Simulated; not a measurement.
# YHSe: a listed cell, distorted in several ways

A set of self-consistent runs on YHSe under moves of single atoms, random distortions, further strains and shifts, distortions that keep the symmetry, other functionals, to map its energy surface near the listed cell.

Computed with an electronic-structure code (DFT PBEsol, scalar-relativistic, plane waves, PAW, unless a step's input says otherwise).

## 1. The starting structure

The structure is hexagonal, space group P-6m2 (No. 187). The conventional cell has a = 3.841 Å, b = 3.841 Å, c = 3.916 Å, α = 90.00°, β = 90.00°, γ = 120.00°. Around Y (site symmetry -6m2) lie 3 H at 2.22 Å and 6 Se at 2.96 Å. H (site symmetry -6m2) is surrounded by 3 Y at 2.22 Å. Se (site symmetry -6m2) is surrounded by 6 Y at 2.96 Å and 6 H at 2.96 Å.

As a file:

```
Y H Se
1.0
     3.84093    0.00000    0.00000
    -1.92047    3.32634    0.00000
     0.00000    0.00000    3.91555
Y H Se
1 1 1
Direct
  0.00000 0.00000 0.00000
  0.33333 0.66667 0.00000
  0.66667 0.33333 0.50000
```

The structure comes from the Materials Project (structure only).

## 2. A random distortion, cell strained

The change: strain xx, yy, zz, yz, xz, xy = -2.3, -5.0, -2.2, +3.0, +0.3, -0.7 %; atoms moved by 0.03 Å root mean square, at most 0.04 Å.

input.yaml reads:

```yaml
crystal:
  lattice:
    - [3.7537037852, -0.0270017473, 0.0105625612]
    - [-1.9002360917, 3.1728957737, 0.0945090427]
    - [0.0107677613, 0.1174664868, 3.8288201372]
  atoms:
    - { symbol: "Y", position: [0.001534941, -0.0006583805, 0.0098376995] }
    - { symbol: H, position: [0.3365235437, 0.6695948096, -0.0059353099] }
    - { symbol: Se, position: [0.6619415154, 0.3310635708, 0.4960976104] }
basis:
  ecutwfc: 420
kpoints:
  mp_grid: { grid: [9, 9, 8] }
hamiltonian:
  xc: pbesol
scf:
  occupations: { method: gaussian, width: 0.02 }
output:
  forces: true
  stress: true
  eigenvalues: true
  populations: true
```

The log of the run, cut to the lines that bear on the results:

```text
Warning: RAYON_NUM_THREADS=1 ignored (pool sized by the plan → 1); use --threads N
[...]
Pseudopotentials: kind: paw
Pseudopotential: Y, paw, valence charge 11, recommended cutoff 420 eV (normal), Y.paw
Pseudopotential: H, paw, valence charge 1, recommended cutoff 420 eV (normal), H.paw
Pseudopotential: Se, paw, valence charge 16, recommended cutoff 420 eV (normal), Se.paw
Functional definition: PBEsol
[...]
Crystal: 3 atoms, lattice volume = 45.361 Å³
Basis set: ecut = 420 eV, 883 PW (Γ), exchange–correlation on 54×50×54 points (8 copies of the dense FFT grid, shifted against one another)
Bands: 18, of which v1, the nominal top of the filled ones, is band 14 counted from 1 (13 counted from 0)
Symmetry: 1 space group operations
Space group: P1 (ITA 1), of the structure as read, at distance tolerance 3.6e-5 Å
k-points: 325 of 648 (time reversal used)
[...]
SCF iter   1: F=—  HF=-9239.372652 eV  |F-HF|=—  |Δ(HF+E_count)|=         —  Δρ=7.11e-3  dr2=2.33e-2  ethr=1.77e-3  ⟨swp⟩=6.0  Hψ=26990  notcnv=0
[...]
SCF iter   6: F=-9239.366843 eV  HF=-9239.366843 eV  |F-HF|=1.84e-8  |Δ(HF+E_count)|=   1.14e-6  Δρ=1.12e-5  dr2=2.14e-8  ethr=3.57e-10  ⟨swp⟩=3.0  Hψ=22732  notcnv=0
[...]
SCF converged after 6 iterations
Free energy (F): -9239.366843 eV
[...]
E sigma→0 (E₀):  -9239.366843 eV
Fermi energy:    12.494720 eV
[...]
--- Forces (eV/Å), atoms counted from 1 ---
  atom   1  Y     -0.11735749     0.15873747    -0.50363599
  atom   2  H     -0.04919500     0.02031328     0.05640554
  atom   3  Se     0.16655837    -0.17906909     0.44727664
[...]
--- Stress (GPa, compression-positive) ---
        4.608406       1.358931      -0.537955
        1.358931      10.354347      -5.875661
       -0.537955      -5.875661       4.658494
  P = ⅓ Tr σ = 6.5404 GPa (65.404 kbar)
--- Band table (eV; the first three rows and the last of 325) ---
  k-point 0: bands = ["-35.4055", "-35.4038", "-35.3999", "-35.3753", "-35.3750", "-29.9077", "-9.9867", "-9.8497", "-9.8274", "-1.8646", "7.9151", "9.8766", "10.0045", "10.3135", "13.2844", "15.5613", "15.6719", "16.0813"]
[...]
--- Löwdin populations: 3 sites ---
  site symbol       q [e]
     0      Y     10.5908
     1      H      1.1782
     2     Se     16.1834
  spilling = 0.001699 (of n_electrons = 28.000000)
```

It took 34 s on 1 thread of an Arm CPU, shared host; peak memory 0.52 GiB.

By site:

```
atom  Löwdin electrons
  Y1             10.59
  H2              1.18
 Se3             16.18
```

Sizes of the forces (eV/Å): Y1 0.54, H2 0.08, Se3 0.51.

## 3. Random moves and strain, cell strained

Against the listed cell: strain xx, yy, zz, yz, xz, xy = -4.0, -1.0, -3.7, -3.0, -2.5, +0.2 %; atoms moved by 0.15 Å root mean square, at most 0.21 Å.

input.yaml reads:

```yaml
crystal:
  lattice:
    - [3.6874861289, 0.006375946, -0.096829879]
    - [-1.8382213332, 3.2914560786, -0.0513753838]
    - [-0.0987110044, -0.1174664868, 3.7714964917]
  atoms:
    - { symbol: "Y", position: [-0.0199867994, -0.0220873119, 0.0091174941] }
    - { symbol: H, position: [0.307365714, 0.6521702744, 0.0242290382] }
    - { symbol: Se, position: [0.7126251921, 0.3699200438, 0.4666534677] }
basis:
  ecutwfc: 420
kpoints:
  mp_grid: { grid: [9, 9, 8] }
hamiltonian:
  xc: pbesol
scf:
  occupations: { method: gaussian, width: 0.02 }
output:
  forces: true
  stress: true
  eigenvalues: true
  populations: true
```

The log of the run, cut to the lines that bear on the results:

```text
Warning: RAYON_NUM_THREADS=1 ignored (pool sized by the plan → 1); use --threads N
[...]
Pseudopotentials: kind: paw
Pseudopotential: Y, paw, valence charge 11, recommended cutoff 420 eV (normal), Y.paw
Pseudopotential: H, paw, valence charge 1, recommended cutoff 420 eV (normal), H.paw
Pseudopotential: Se, paw, valence charge 16, recommended cutoff 420 eV (normal), Se.paw
Functional definition: PBEsol
[...]
Crystal: 3 atoms, lattice volume = 45.745 Å³
Basis set: ecut = 420 eV, 897 PW (Γ), exchange–correlation on 50×54×54 points (8 copies of the dense FFT grid, shifted against one another)
Bands: 18, of which v1, the nominal top of the filled ones, is band 14 counted from 1 (13 counted from 0)
Symmetry: 1 space group operations
Space group: P1 (ITA 1), of the structure as read, at distance tolerance 3.6e-5 Å
k-points: 325 of 648 (time reversal used)
[...]
SCF converged after 6 iterations
Free energy (F): -9239.131751 eV
[...]
E sigma→0 (E₀):  -9239.131751 eV
Fermi energy:    12.225431 eV
[...]
--- Forces (eV/Å), atoms counted from 1 ---
  atom   1  Y      0.24979807     1.01389722    -0.95975116
  atom   2  H      0.34487916    -0.00404614    -0.24350092
  atom   3  Se    -0.59466689    -1.00980174     1.20312511
[...]
--- Stress (GPa, compression-positive) ---
        7.900191      -1.179510       1.501304
       -1.179510       5.254205       3.241333
        1.501304       3.241334       9.753179
  P = ⅓ Tr σ = 7.6359 GPa (76.359 kbar)
--- Band table (eV; the first three rows and the last of 325) ---
  k-point 0: bands = ["-35.5384", "-35.5322", "-35.5244", "-35.5089", "-35.5069", "-30.0346", "-10.1168", "-10.0187", "-9.9557", "-1.9809", "7.8967", "9.7027", "9.9139", "10.1014", "12.8379", "15.1169", "15.4825", "15.8318"]
[...]
--- Löwdin populations: 3 sites ---
  site symbol       q [e]
     0      Y     10.5956
     1      H      1.1797
     2     Se     16.1750
  spilling = 0.001775 (of n_electrons = 28.000000)
```

Wall time 34 s (1 thread of an Arm CPU, shared host); peak memory 0.53 GiB.

By site:

```
atom  Löwdin electrons
  Y1             10.60
  H2              1.18
 Se3             16.17
```

## 4. A change within the space group

Against the listed cell: strain xx, yy, zz, yz, xz, xy = -1.3, -1.3, -7.3, +0.0, +0.0, +0.0 %.

input.yaml reads:

```yaml
crystal:
  lattice:
    - [3.7909992284, 0.0, 0.0]
    - [-1.8954996142, 3.2831016376, 0.0]
    - [0.0, 0.0, 3.6297144421]
  atoms:
    - { symbol: "Y", position: [0.0, 0.0, 0.0] }
    - { symbol: H, position: [0.33333333, 0.66666667, 0.0] }
    - { symbol: Se, position: [0.66666667, 0.33333333, 0.5] }
basis:
  ecutwfc: 420
kpoints:
  mp_grid: { grid: [9, 9, 8] }
hamiltonian:
  xc: pbesol
scf:
  occupations: { method: gaussian, width: 0.02 }
output:
  forces: true
  stress: true
  eigenvalues: true
```

The log of the run, cut to the lines that bear on the results:

```text
Warning: RAYON_NUM_THREADS=1 ignored (pool sized by the plan → 1); use --threads N
[...]
Pseudopotentials: kind: paw
Pseudopotential: Y, paw, valence charge 11, recommended cutoff 420 eV (normal), Y.paw
Pseudopotential: H, paw, valence charge 1, recommended cutoff 420 eV (normal), H.paw
Pseudopotential: Se, paw, valence charge 16, recommended cutoff 420 eV (normal), Se.paw
Functional definition: PBEsol
[...]
Crystal: 3 atoms, lattice volume = 45.176 Å³
Basis set: ecut = 420 eV, 877 PW (Γ), exchange–correlation on 54×54×50 points (8 copies of the dense FFT grid, shifted against one another)
Bands: 18, of which v1, the nominal top of the filled ones, is band 14 counted from 1 (13 counted from 0)
Symmetry: 12 space group operations
Space group: P-6m2 (ITA 187), of the structure as read, at distance tolerance 3.6e-5 Å
k-points: 60 of 648 (time reversal used)
[...]
SCF iter   6: F=-9239.391347 eV  HF=-9239.391347 eV  |F-HF|=3.20e-8  |Δ(HF+E_count)|=   1.72e-6  Δρ=1.41e-5  dr2=3.33e-8  ethr=3.57e-10  ⟨swp⟩=3.0  Hψ=4206  notcnv=0
[...]
SCF converged after 6 iterations
Free energy (F): -9239.391347 eV
[...]
E sigma→0 (E₀):  -9239.391347 eV
Fermi energy:    12.355604 eV
[...]
--- Forces (eV/Å), atoms counted from 1 ---
  atom   1  Y      0.00000000    -0.00000000     0.00000000
  atom   2  H      0.00000000     0.00000000     0.00000000
  atom   3  Se     0.00000000    -0.00000000     0.00000000
[...]
--- Stress (GPa, compression-positive) ---
        3.124934       0.000000      -0.000000
        0.000000       3.124934      -0.000000
       -0.000000      -0.000000      12.829808
  P = ⅓ Tr σ = 6.3599 GPa (63.599 kbar)
--- Band table (eV; the first three rows and the last of 60) ---
  k-point 0: bands = ["-35.3975", "-35.3975", "-35.3955", "-35.3836", "-35.3836", "-29.8225", "-9.8504", "-9.7875", "-9.7875", "-1.8747", "8.4160", "9.7210", "9.7210", "10.5019", "12.7439", "16.0882", "16.0882", "16.1599"]
[...]
```

Run time: 5.7 s. Hardware: 1 thread of an Arm CPU, shared host; peak memory 0.35 GiB.

## 5. A single atom displaced

The change: atom 2 (H) moved by 0.05 Å.

input.yaml reads:

```yaml
crystal:
  lattice:
    - [3.8409313358, 0.0, 0.0]
    - [-1.9204656679, 3.326344111, 0.0]
    - [0.0, 0.0, 3.91554956]
  atoms:
    - { symbol: "Y", position: [0.0, 0.0, 0.0] }
    - { symbol: H, position: [0.3249105326, 0.6621722462, 0.0089897981] }
    - { symbol: Se, position: [0.66666667, 0.33333333, 0.5] }
basis:
  ecutwfc: 420
kpoints:
  mp_grid: { grid: [9, 9, 8] }
hamiltonian:
  xc: pbesol
scf:
  occupations: { method: gaussian, width: 0.02 }
output:
  forces: true
  stress: true
  eigenvalues: true
```

The log of the run, cut to the lines that bear on the results:

```text
Warning: RAYON_NUM_THREADS=1 ignored (pool sized by the plan → 1); use --threads N
[...]
Pseudopotentials: kind: paw
Pseudopotential: Y, paw, valence charge 11, recommended cutoff 420 eV (normal), Y.paw
Pseudopotential: H, paw, valence charge 1, recommended cutoff 420 eV (normal), H.paw
Pseudopotential: Se, paw, valence charge 16, recommended cutoff 420 eV (normal), Se.paw
Functional definition: PBEsol
[...]
Crystal: 3 atoms, lattice volume = 50.026 Å³
Basis set: ecut = 420 eV, 985 PW (Γ), exchange–correlation on 54×54×54 points (8 copies of the dense FFT grid, shifted against one another)
Bands: 18, of which v1, the nominal top of the filled ones, is band 14 counted from 1 (13 counted from 0)
Symmetry: 1 space group operations
Space group: P1 (ITA 1), of the structure as read, at distance tolerance 3.7e-5 Å
k-points: 325 of 648 (time reversal used)
[...]
SCF iter   6: F=-9239.472132 eV  HF=-9239.472132 eV  |F-HF|=2.87e-8  |Δ(HF+E_count)|=   1.64e-6  Δρ=1.40e-5  dr2=4.55e-8  ethr=3.57e-10  ⟨swp⟩=3.2  Hψ=23294  notcnv=0
[...]
SCF converged after 6 iterations
Free energy (F): -9239.472132 eV
[...]
E sigma→0 (E₀):  -9239.472132 eV
Fermi energy:    11.003815 eV
[...]
--- Forces (eV/Å), atoms counted from 1 ---
  atom   1  Y     -0.07116751    -0.04535344     0.02358076
  atom   2  H      0.09372403     0.05952631    -0.06313560
  atom   3  Se    -0.02255778    -0.01417278     0.03953063
[...]
--- Stress (GPa, compression-positive) ---
       -3.257239      -0.091542       0.002411
       -0.091542      -3.139363       0.001585
        0.002411       0.001585      -3.772135
  P = ⅓ Tr σ = -3.3896 GPa (-33.896 kbar)
--- Band table (eV; the first three rows and the last of 325) ---
  k-point 0: bands = ["-36.7493", "-36.7466", "-36.7462", "-36.7230", "-36.7230", "-31.6960", "-11.7151", "-11.6164", "-11.6121", "-2.8749", "6.7369", "8.6340", "8.7650", "8.7675", "11.7074", "14.0962", "14.0976", "14.3095"]
[...]
```

Wall time 28 s (1 thread of an Arm CPU, shared host); peak memory 0.56 GiB.

Sizes of the forces (eV/Å): Y1 0.09, H2 0.13, Se3 0.05.

[end of part 1 of 2]
